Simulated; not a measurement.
# HoTeI: what a guessed cell relaxes into, part 2 of 2

The task: take a trial cell of HoTeI to zero force and stress.

DFT PBE, scalar-relativistic, plane waves, PAW; 4f electrons in the core of a trivalent norm-conserving potential. Earlier steps stand in the parts before.

## 4. Another rough relaxation

The end of the coarse run is made exact in the group found at a tolerance of 0.06 Å and reduced to its primitive cell.

Contents of input.yaml:

```yaml
crystal:
  lattice:
    - [5.5798721586, 0.0, 0.0]
    - [-2.7899360793, 4.8323110392, 0.0]
    - [0.0, 0.0, 3.4262753778]
  atoms:
    - { symbol: Ho, position: [0.0, 0.0, 0.0] }
    - { symbol: Te, position: [0.6666666667, 0.3333333333, 0.5] }
    - { symbol: I, position: [0.3333333333, 0.6666666667, 0.5] }
basis:
  ecutwfc: 690
kpoints:
  mp_grid: { grid: [6, 6, 6] }
hamiltonian:
  xc: pbe
  pseudopotentials:
    kind: paw
    paw: { Ho: "pseudopotentials/pbe/nc/lanthanide_3plus/Ho.nc.paw" }
scf:
  occupations: { method: gaussian, width: 0.1 }
  lower_state_search: "off"
output:
  forces: true
  stress: true
  eigenvalues: true
relax:
  adjacent_minimum: "off"
  f_tol: 0.04
  max_steps: 70
  cell: { stress_tol: 0.4 }
```

Command:

```sh
dft run input.yaml --threads 1 --pin off --max-ram 2560MiB --backend cpu --events-out ev --progress --plain --runs-dir out
```

What it wrote (excerpt; [...] marks lines left out):

```text
Warning: RAYON_NUM_THREADS=1 ignored (pool sized by the plan → 1); use --threads N
Ho: read from a norm-conserving record beside PAW files; such a site has no one-centre terms, and under a hybrid no exact exchange with its core (scaled_semilocal), whatever hamiltonian.pseudopotentials.frozen_core_exchange says
[...]
Pseudopotentials: kind: paw
Pseudopotential: Ho, nc, valence charge 11, recommended cutoff 680.284656 eV (normal), <dir>
Pseudopotential: Te, paw, valence charge 16, recommended cutoff 420 eV (normal), Te.paw
Pseudopotential: I, paw, valence charge 17, recommended cutoff 420 eV (normal), I.paw
Functional definition: PBE
[...]
Crystal: 3 atoms, lattice volume = 92.385 Å³
Basis set: ecut = 690 eV, 3765 PW (Γ), exchange–correlation on 96×96×60 points (8 copies of the dense FFT grid, shifted against one another)
[...]
  atom   3  I      0.00000000     0.00000000     0.00000000
[...]
--- Stress (GPa, compression-positive) ---
        0.056774       0.000000       0.000000
        0.000000       0.056774       0.000000
        0.000000       0.000000      -0.206214
  P = ⅓ Tr σ = -0.0309 GPa (-0.309 kbar)
--- Band table (eV; the first three rows and the last of 28) ---
[... band rows left out ...]
[...]
--- Relaxed structure (3 steps of the walk, 3 accepted, 1 SCFs on fresh bases) ---
  F+E_penalty+E_count = -15695.07322602 eV   max|allowed force component| = 2.313e-18 eV/Å   (the final SCF, on the basis selected at the relaxed cell)
  cell:  # Å, volume = 93.4583 Å³
    - [5.557726142797718, 1.5847947014671563e-34, 0.0]
    - [-2.778863071398859, 4.813132026939725, 0.0]
    - [0.0, 0.0, 3.4937582648547703]
  atoms:
    - { symbol: Ho, position: [1.9506431303935467e-35, -2.214180899229473e-36, 0.0] }
    - { symbol: Te, position: [0.6666666666666666, 0.33333333333333326, 0.49999999999999994] }
    - { symbol: I, position: [0.33333333333333326, 0.6666666666666665, 0.49999999999999994] }
```

Run time: 60 s. Hardware: 1 thread of Intel Xeon at 2.70GHz, shared host; peak memory 0.47 GiB.

Step by step:

```csv
step,energy from step 1 (eV/cell),largest force component (eV/Å),pressure (GPa),volume (Å³)
1,0.0000,0.0000,0.60,92.38
2,-0.0016,0.0000,-0.32,93.99
3,-0.0159,0.0000,-0.03,93.46
4,-0.0160,0.0000,-0.03,93.46
```

Step 1 is the start. Step 4 repeats the geometry before it on a plane-wave basis chosen anew for that cell, so its energy need not be comparable with the rows above.

|  | before | after | change |
| --- | --- | --- | --- |
| a (Å) | 5.580 | 5.558 | -0.4 % |
| b (Å) | 5.580 | 5.558 | -0.4 % |
| c (Å) | 3.426 | 3.494 | +2.0 % |
| volume (Å³/atom) | 30.79 | 31.15 | +1.2 % |
| shortest distance (Å) | 3.222 | 3.209 | -0.4 % |
| space group (0.01 Å) | P-6m2 | P-6m2 | same |

Forces and stress were held to the start's 12 operations: a distortion of lower symmetry was not tested.

## 5. Relaxation on the finer mesh

The end of the coarse run is made exact in the group found at a tolerance of 0.06 Å and reduced to its primitive cell.

Contents of input.yaml:

```yaml
crystal:
  lattice:
    - [5.5577261428, 0.0, 0.0]
    - [-2.7788630714, 4.8131320269, 0.0]
    - [0.0, 0.0, 3.4937582649]
  atoms:
    - { symbol: Ho, position: [0.0, 0.0, 0.0] }
    - { symbol: Te, position: [0.6666666667, 0.3333333333, 0.5] }
    - { symbol: I, position: [0.3333333333, 0.6666666667, 0.5] }
basis:
  ecutwfc: 690
kpoints:
  mp_grid: { grid: [12, 12, 14] }
hamiltonian:
  xc: pbe
  pseudopotentials:
    kind: paw
    paw: { Ho: "pseudopotentials/pbe/nc/lanthanide_3plus/Ho.nc.paw" }
scf:
  occupations: { method: gaussian, width: 0.1 }
output:
  forces: true
  stress: true
  eigenvalues: true
relax:
  adjacent_minimum: "off"
  f_tol: 0.01
  max_steps: 80
  cell: { stress_tol: 0.05 }
```

Command:

```sh
dft run input.yaml --threads 1 --pin off --max-ram 2560MiB --backend cpu --events-out ev --progress --plain --runs-dir out
```

What it wrote:

```text
Warning: RAYON_NUM_THREADS=1 ignored (pool sized by the plan → 1); use --threads N
Ho: read from a norm-conserving record beside PAW files; such a site has no one-centre terms, and under a hybrid no exact exchange with its core (scaled_semilocal), whatever hamiltonian.pseudopotentials.frozen_core_exchange says
[... 10 set-up lines as earlier in the session ...]
Crystal: 3 atoms, lattice volume = 93.458 Å³
Basis set: ecut = 690 eV, 3837 PW (Γ), exchange–correlation on 96×96×60 points (8 copies of the dense FFT grid, shifted against one another)
Bands: 27, of which v1, the nominal top of the filled ones, is band 22 counted from 1 (21 counted from 0)
[... 1 set-up line as earlier in the session ...]
Space group: P-6m2 (ITA 187), of the structure as read, at distance tolerance 4.5e-5 Å
k-points: 152 of 2016 (time reversal used)
[... 9 set-up lines as earlier in the session ...]
SCF iter   1: F=—  HF=-15698.705040 eV  |F-HF|=—  |Δ(HF+E_count)|=         —  Δρ=7.25e-2  dr2=1.98e1  ethr=3.10e-3  ⟨swp⟩=6.0  Hψ=19414  notcnv=0
preconditioner: auto → Kerker (q_TF=auto, 2.406 Å⁻¹)  [metal: Δε(μ)=0.007 eV  Ē_g=6.120 eV  σ=0.100 eV  W_gap=0.04  n_scr=26 (ndim 8)  ℏωp=15.4 eV  f_vac=0.000  D(μ)=2.70/eV (n_scr^D=26)]
SCF iter   2: F=—  HF=-15695.626082 eV  |F-HF|=—  |Δ(HF+E_count)|=    3.08e0  Δρ=2.61e-2  dr2=2.52e0  ethr=3.10e-3  ⟨swp⟩=3.1  Hψ=9869  notcnv=0  defer=61
SCF iter   3: F=—  HF=-15695.102421 eV  |F-HF|=—  |Δ(HF+E_count)|=   5.24e-1  Δρ=8.88e-3  dr2=2.57e-1  ethr=3.10e-3  ⟨swp⟩=3.4  Hψ=6420  notcnv=0  defer=60
SCF iter   4: F=—  HF=-15695.060909 eV  |F-HF|=—  |Δ(HF+E_count)|=   4.15e-2  Δρ=3.83e-3  dr2=2.85e-2  ethr=5.84e-4  ⟨swp⟩=3.2  Hψ=7149  notcnv=0  defer=84
SCF iter   5: F=—  HF=-15695.056094 eV  |F-HF|=—  |Δ(HF+E_count)|=   4.81e-3  Δρ=1.06e-3  dr2=1.90e-3  ethr=6.47e-5  ⟨swp⟩=2.1  Hψ=5986  notcnv=0  defer=80
SCF iter   6: F=—  HF=-15695.056033 eV  |F-HF|=—  |Δ(HF+E_count)|=   6.12e-5  Δρ=3.91e-4  dr2=2.07e-4  ethr=4.31e-6  ⟨swp⟩=2.1  Hψ=6497  notcnv=0  defer=80
SCF iter   7: F=—  HF=-15695.056078 eV  |F-HF|=—  |Δ(HF+E_count)|=   4.50e-5  Δρ=1.46e-4  dr2=2.10e-5  ethr=4.71e-7  ⟨swp⟩=3.0  Hψ=6959  notcnv=0  defer=80
SCF iter   8: F=—  HF=-15695.056119 eV  |F-HF|=—  |Δ(HF+E_count)|=   4.16e-5  Δρ=4.80e-5  dr2=2.65e-6  ethr=4.77e-8  ⟨swp⟩=2.7  Hψ=6667  notcnv=0  defer=80
SCF iter   9: F=-15695.056120 eV  HF=-15695.056120 eV  |F-HF|=2.65e-8  |Δ(HF+E_count)|=   9.04e-7  Δρ=8.29e-6  dr2=8.64e-8  ethr=2.27e-10  ⟨swp⟩=10.3  Hψ=27425  notcnv=0
SCF 1 converged in 9 iterations: F = -15695.056120 eV  dr2 = 8.64e-8
relax step   1: F+E_penalty+E_count = -15695.05612032 eV  Δ(F+E_penalty+E_count) = +0.000e0 eV  max|allowed force component| = 3.238e-17 eV/Å  Δτ_max = 0.0000 Å  P = -0.120 GPa  Ω = 93.458 Å³  (9 SCF iters, dr2 threshold 1.00e-7 eV, accepted)
Crystal: 3 atoms, lattice volume = 92.989 Å³
Basis set: ecut = 690 eV, 3783 PW (Γ), exchange–correlation on 96×96×60 points (8 copies of the dense FFT grid, shifted against one another)
[... 2 set-up lines as earlier in the session ...]
iter 1 solved again at ethr=2.07e-5 eV; its pass at ethr=3.10e-3 eV (dr2=9.10e-3 eV) is discarded
SCF iter   1: F=—  HF=-15695.068653 eV  |F-HF|=—  |Δ(HF+E_count)|=         —  Δρ=2.05e-3  dr2=9.37e-3  ethr=2.07e-5  ⟨swp⟩=2.4  Hψ=24799  notcnv=0
preconditioner: auto → Kerker (q_TF=auto, 2.408 Å⁻¹)  [metal: Δε(μ)=0.012 eV  Ē_g=7.249 eV  σ=0.100 eV  W_gap=0.07  n_scr=26 (ndim 8)  ℏωp=15.4 eV  f_vac=0.000  D(μ)=1.41/eV (n_scr^D=6)]
SCF iter   2: F=—  HF=-15695.067328 eV  |F-HF|=—  |Δ(HF+E_count)|=   1.32e-3  Δρ=1.22e-3  dr2=3.25e-3  ethr=2.07e-5  ⟨swp⟩=1.1  Hψ=4113  notcnv=0
SCF iter   3: F=—  HF=-15695.066614 eV  |F-HF|=—  |Δ(HF+E_count)|=   7.15e-4  Δρ=2.02e-4  dr2=6.84e-5  ethr=7.39e-6  ⟨swp⟩=2.0  Hψ=4903  notcnv=0
SCF iter   4: F=—  HF=-15695.066664 eV  |F-HF|=—  |Δ(HF+E_count)|=   5.05e-5  Δρ=6.20e-5  dr2=5.97e-6  ethr=1.55e-7  ⟨swp⟩=2.6  Hψ=7456  notcnv=0
SCF iter   5: F=—  HF=-15695.066664 eV  |F-HF|=—  |Δ(HF+E_count)|=   1.45e-7  Δρ=2.00e-5  dr2=5.46e-7  ethr=1.36e-8  ⟨swp⟩=2.1  Hψ=5604  notcnv=0
SCF iter   6: F=-15695.066664 eV  HF=-15695.066664 eV  |F-HF|=4.05e-9  |Δ(HF+E_count)|=   1.92e-7  Δρ=6.33e-6  dr2=4.34e-8  ethr=6.82e-10  ⟨swp⟩=7.4  Hψ=20839  notcnv=0
SCF 2 converged in 6 iterations: F = -15695.066664 eV  dr2 = 4.34e-8
relax step   2: F+E_penalty+E_count = -15695.06666415 eV  Δ(F+E_penalty+E_count) = -1.054e-2 eV  max|allowed force component| = 1.889e-17 eV/Å  Δτ_max = 0.0000 Å  P = +0.161 GPa  Ω = 92.989 Å³  energy of the carried Pulay correction = +1.033e-5 eV  (6 SCF iters, dr2 threshold 3.00e-7 eV, accepted)
Crystal: 3 atoms, lattice volume = 93.297 Å³
Basis set: ecut = 690 eV, 3777 PW (Γ), exchange–correlation on 96×96×60 points (8 copies of the dense FFT grid, shifted against one another)
iter 1 solved again at ethr=2.92e-6 eV; its pass at ethr=3.10e-3 eV (dr2=1.29e-3 eV) is discarded
SCF iter   1: F=—  HF=-15695.068339 eV  |F-HF|=—  |Δ(HF+E_count)|=         —  Δρ=6.87e-4  dr2=1.30e-3  ethr=2.92e-6  ⟨swp⟩=2.6  Hψ=23968  notcnv=0
preconditioner: auto → Kerker (q_TF=auto, 2.407 Å⁻¹)  [metal: Δε(μ)=0.025 eV  Ē_g=7.262 eV  σ=0.100 eV  W_gap=0.14  n_scr=26 (ndim 8)  ℏωp=15.4 eV  f_vac=0.000  D(μ)=1.66/eV (n_scr^D=6)]
SCF iter   2: F=—  HF=-15695.068154 eV  |F-HF|=—  |Δ(HF+E_count)|=   1.86e-4  Δρ=3.74e-4  dr2=3.69e-4  ethr=2.92e-6  ⟨swp⟩=1.1  Hψ=4179  notcnv=0
SCF iter   3: F=—  HF=-15695.068079 eV  |F-HF|=—  |Δ(HF+E_count)|=   7.49e-5  Δρ=7.48e-5  dr2=1.04e-5  ethr=8.39e-7  ⟨swp⟩=2.0  Hψ=5190  notcnv=0
SCF iter   4: F=—  HF=-15695.068122 eV  |F-HF|=—  |Δ(HF+E_count)|=   4.28e-5  Δρ=2.11e-5  dr2=6.44e-7  ethr=2.35e-8  ⟨swp⟩=2.2  Hψ=6914  notcnv=0
SCF iter   5: F=-15695.068122 eV  HF=-15695.068122 eV  |F-HF|=3.75e-10  |Δ(HF+E_count)|=   1.26e-8  Δρ=7.85e-6  dr2=1.07e-7  ethr=6.82e-10  ⟨swp⟩=7.6  Hψ=21035  notcnv=0
SCF 3 converged in 5 iterations: F = -15695.068122 eV  dr2 = 1.07e-7
relax step   3: F+E_penalty+E_count = -15695.06812173 eV  Δ(F+E_penalty+E_count) = -1.458e-3 eV  max|allowed force component| = 3.277e-17 eV/Å  Δτ_max = 0.0000 Å  P = -0.012 GPa  Ω = 93.297 Å³  energy of the carried Pulay correction = +4.915e-6 eV  (5 SCF iters, dr2 threshold 3.00e-7 eV, accepted)
Crystal: 3 atoms, lattice volume = 93.316 Å³
Basis set: ecut = 690 eV, 3801 PW (Γ), exchange–correlation on 96×96×60 points (8 copies of the dense FFT grid, shifted against one another)
iter 1 solved again at ethr=2.79e-8 eV; its pass at ethr=3.10e-3 eV (dr2=1.23e-5 eV) is discarded
SCF iter   1: F=—  HF=-15695.068176 eV  |F-HF|=—  |Δ(HF+E_count)|=         —  Δρ=9.23e-5  dr2=1.21e-5  ethr=2.79e-8  ⟨swp⟩=3.8  Hψ=23922  notcnv=0
preconditioner: auto → Kerker (q_TF=auto, 2.407 Å⁻¹)  [metal: Δε(μ)=0.027 eV  Ē_g=7.251 eV  σ=0.100 eV  W_gap=0.15  n_scr=26 (ndim 8)  ℏωp=15.4 eV  f_vac=0.000  D(μ)=1.62/eV (n_scr^D=6)]
SCF iter   2: F=—  HF=-15695.068177 eV  |F-HF|=—  |Δ(HF+E_count)|=   1.71e-7  Δρ=5.86e-5  dr2=5.23e-6  ethr=2.74e-8  ⟨swp⟩=1.0  Hψ=4107  notcnv=0
SCF iter   3: F=—  HF=-15695.068175 eV  |F-HF|=—  |Δ(HF+E_count)|=   1.24e-6  Δρ=8.57e-6  dr2=5.36e-8  ethr=1.19e-8  ⟨swp⟩=2.0  Hψ=5648  notcnv=0
SCF iter   4: F=-15695.068175 eV  HF=-15695.068175 eV  |F-HF|=2.50e-9  |Δ(HF+E_count)|=   1.43e-8  Δρ=2.23e-6  dr2=8.89e-9  ethr=1.09e-10  ⟨swp⟩=7.0  Hψ=19582  notcnv=0
SCF 4 converged in 4 iterations: F = -15695.068175 eV  dr2 = 8.89e-9
relax step   4: F+E_penalty+E_count = -15695.06817530 eV  Δ(F+E_penalty+E_count) = -5.357e-5 eV  max|allowed force component| = 2.930e-17 eV/Å  Δτ_max = 0.0000 Å  P = -0.016 GPa  Ω = 93.316 Å³  energy of the carried Pulay correction = +4.849e-6 eV  (4 SCF iters, dr2 threshold 4.78e-8 eV, accepted)
[... 1 set-up line as earlier in the session ...]
iter 1 solved again at ethr=7.93e-8 eV; its pass at ethr=3.10e-3 eV (dr2=3.49e-5 eV) is discarded
SCF iter   1: F=—  HF=-15695.068091 eV  |F-HF|=—  |Δ(HF+E_count)|=         —  Δρ=5.81e-5  dr2=5.28e-8  ethr=7.93e-8  ⟨swp⟩=4.5  Hψ=33309  notcnv=0
preconditioner: auto → Kerker (q_TF=auto, 2.407 Å⁻¹)  [metal: Δε(μ)=0.028 eV  Ē_g=7.251 eV  σ=0.100 eV  W_gap=0.16  n_scr=26 (ndim 8)  ℏωp=15.4 eV  f_vac=0.000  D(μ)=1.62/eV (n_scr^D=6)]
SCF iter   2: F=—  HF=-15695.068167 eV  |F-HF|=—  |Δ(HF+E_count)|=   7.59e-5  Δρ=2.93e-5  dr2=1.53e-8  ethr=1.20e-10  ⟨swp⟩=3.5  Hψ=8788  notcnv=0
SCF iter   3: F=—  HF=-15695.068178 eV  |F-HF|=—  |Δ(HF+E_count)|=   1.10e-5  Δρ=1.17e-6  dr2=1.15e-9  ethr=3.48e-11  ⟨swp⟩=2.4  Hψ=6725  notcnv=0
SCF iter   4: F=—  HF=-15695.068178 eV  |F-HF|=—  |Δ(HF+E_count)|=   2.26e-9  Δρ=7.67e-7  dr2=4.21e-10  ethr=2.61e-12  ⟨swp⟩=1.9  Hψ=5500  notcnv=0
SCF iter   5: F=-15695.068178 eV  HF=-15695.068178 eV  |F-HF|=1.64e-11  |Δ(HF+E_count)|=   4.40e-9  Δρ=1.76e-7  dr2=1.76e-11  ethr=1.00e-12  ⟨swp⟩=7.7  Hψ=27736  notcnv=0
SCF 5 converged in 5 iterations: F = -15695.068178 eV  dr2 = 1.76e-11
relax step   5: F+E_penalty+E_count = -15695.06817770 eV  Δ(F+E_penalty+E_count) = -2.399e-6 eV  max|allowed force component| = 3.161e-17 eV/Å  Δτ_max = 0.0000 Å  P = -0.016 GPa  Ω = 93.316 Å³  stress off target by 2.05e-2 GPa  SCF on the basis re-selected at this cell (its energy is not comparable with the rows above)  (5 SCF iters)
basis re-selected at this cell: Δ(F+E_penalty+E_count) = -2.399e-6 eV, ΔP = -0.000 GPa vs the last step (what re-selecting the basis moved, of the pressure what is left beyond the Pulay correction that the steps carried, after the strain that the cell walked since its last selection, with what the two solves' SCF thresholds leave and, on support functions, any second-order correction that the steps lacked; it is no measure of the basis error at this ecutwfc). This SCF's stress stands 2.05e-2 GPa from its target on what of the cell is left free (relax.cell.stress_tol is 5.00e-2 GPa) and its largest allowed force component is 3.16e-17 eV/Å (relax.f_tol is 1.00e-2 eV/Å): within both
SCF converged after 5 iterations
Free energy (F): -15695.068178 eV
Harris-Foulkes:  -15695.068178 eV  (|F-HF|=1.64e-11)
Internal energy: -15695.060053 eV  (E = F + TS)
E sigma→0 (E₀):  -15695.064115 eV
Entropy (-TS):   -0.008125 eV (-2.708 meV/atom)
Fermi energy:    10.705183 eV
--- Per-component energies (eV) ---
  E_band       = -699.304973
  E_kinetic    = 662.929764
  E_local      = -3502.615185  (includes V_loc(G=0)·N_el)
  E_nonlocal   = -387.962428
  E_hartree    = 1879.496888
  E_xc         = -554.037091
  E_vxc        = -436.820800  (∫ρ·V_xc dr)
  E_paw        = -9477.064256  (= ΣΔE_a)
  E_vpaw       = -793.830053  (= ΣTr[D̂ρ^β])
  E_aug_tail   = 0.000026  (compensation charges beyond the density's cutoff)
  E_ewald      = -4315.807771
  E_smearing   = -0.008125  (= −TS)
  E_closure    = 0.000000  (closes the sum)
  Σ components = -15695.068178   (vs F -15695.068178, Δ=0.00e0)
--- Forces (eV/Å), atoms counted from 1 ---
  atom   1  Ho     0.00000000    -0.00000000     0.00000000
  atom   2  Te     0.00000000    -0.00000000     0.00000000
  atom   3  I      0.00000000     0.00000000     0.00000000
  max |Σ_I F_I| component: 1.62e-17 eV/Å
--- Stress (GPa, compression-positive) ---
       -0.020479       0.000000       0.000000
        0.000000      -0.020479       0.000000
        0.000000       0.000000      -0.007129
  P = ⅓ Tr σ = -0.0160 GPa (-0.160 kbar)
--- Band table (eV; the first three rows and the last of 152) ---
  k-point 0: bands = ["-40.0140", "-35.2240", "-35.2240", "-35.1639", "-35.1639", "-35.1523", "-26.3672", "-26.3449", "-26.3449", "-26.3237", "-26.3237", "-14.7981", "-14.7981", "-14.3748", "-3.7642", "-0.4384", "5.3015", "5.3015", "8.3856", "8.3856", "9.0085", "9.5660", "11.9318", "12.2380", "13.5078", "13.5078", "13.7909"]
  k-point 1: bands = ["-40.0130", "-35.2240", "-35.2240", "-35.1640", "-35.1640", "-35.1517", "-26.3659", "-26.3452", "-26.3452", "-26.3237", "-26.3237", "-14.7960", "-14.7960", "-14.3951", "-3.7241", "-0.3942", "5.3476", "5.3476", "8.3930", "8.3930", "9.0580", "9.1577", "11.6742", "12.4200", "13.4271", "13.4271", "13.7181"]
  k-point 2: bands = ["-40.0101", "-35.2239", "-35.2239", "-35.1644", "-35.1644", "-35.1501", "-26.3622", "-26.3462", "-26.3462", "-26.3236", "-26.3236", "-14.7901", "-14.7901", "-14.4514", "-3.6080", "-0.2649", "5.4822", "5.4822", "8.0322", "8.4106", "8.4106", "9.5929", "10.8044", "12.8874", "13.1846", "13.1846", "13.5527"]
  k-point 151: bands = ["-39.9932", "-35.2238", "-35.2238", "-35.1666", "-35.1666", "-35.1405", "-26.3517", "-26.3516", "-26.3410", "-26.3231", "-26.3231", "-14.7670", "-14.7571", "-14.7571", "-2.5112", "-0.0245", "5.2023", "5.7632", "6.1677", "7.6540", "8.4884", "10.4021", "11.7538", "12.3223", "12.6612", "12.6683", "12.8820"]
--- Relaxed structure (4 steps of the walk, 4 accepted, 1 SCFs on fresh bases) ---
  F+E_penalty+E_count = -15695.06817770 eV   max|allowed force component| = 3.161e-17 eV/Å   (the final SCF, on the basis selected at the relaxed cell)
  cell:  # Å, volume = 93.3163 Å³
    - [5.598175084829746, -1.2579511210737266e-33, 0.0]
    - [-2.799087542414873, 4.848161838295665, 0.0]
    - [0.0, 0.0, 3.438223277967419]
  atoms:
    - { symbol: Ho, position: [3.4565570848259666e-35, 6.33556083971363e-35, 0.0] }
    - { symbol: Te, position: [0.6666666666666666, 0.3333333333333332, 0.4999999999999999] }
    - { symbol: I, position: [0.3333333333333332, 0.6666666666666664, 0.4999999999999999] }
```

Run time: 7.6 min. Hardware: 1 thread of Intel Xeon at 2.70GHz, shared host; peak memory 0.89 GiB.

The steps of the relaxation:

```csv
step,E - E(step 1) (eV/cell),largest force component (eV/Å),pressure (GPa),volume (Å³)
1,0.0000,0.0000,-0.12,93.46
2,-0.0105,0.0000,0.16,92.99
3,-0.0120,0.0000,-0.01,93.30
4,-0.0121,0.0000,-0.02,93.32
5,-0.0121,0.0000,-0.02,93.32
```

Step 1 is the start. Step 5 repeats the geometry before it on a plane-wave basis chosen anew for that cell, so its energy need not be comparable with the rows above.

|  | before | after | change |
| --- | --- | --- | --- |
| a (Å) | 5.558 | 5.598 | +0.7 % |
| b (Å) | 5.558 | 5.598 | +0.7 % |
| c (Å) | 3.494 | 3.438 | -1.6 % |
| volume (Å³/atom) | 31.15 | 31.11 | -0.2 % |
| shortest distance (Å) | 3.209 | 3.232 | +0.7 % |
| space group (0.01 Å) | P-6m2 | P-6m2 | same |

Forces and stress were held to the start's 12 operations: a distortion of lower symmetry was not tested.

## 6. Summary of results

This closing draws on all 2 parts. Changes of volume or cell count from the first structure of part 1.

| quantity | value |
| --- | --- |
| symmetry at the end (tolerance 0.05 Å) | space group P-6m2 (No. 187) |
| conventional cell | a = 5.598 Å, b = 5.598 Å, c = 3.438 Å, α = 90.00°, β = 90.00°, γ = 120.00° |
| volume | 31.11 Å³/atom |
| energy over the elements | -0.27 eV/atom |
| gap on the mesh | none (metal) |

What this shows: The space group P-6m2 (No. 187) is kept, and the volume per atom shrinks by 3.1 % from the first guess. It lies below the elements, which doesn't yet make it stable: competing phases were not computed in this session. No finished test with a distortion of lower symmetry is shown, so the end may be a saddle point. The runs treat Ho, I, Te without spin-orbit coupling. The lanthanide's 4f electrons sit in the core of its potential, so it is trivalent by construction and shows no f bands or moments.

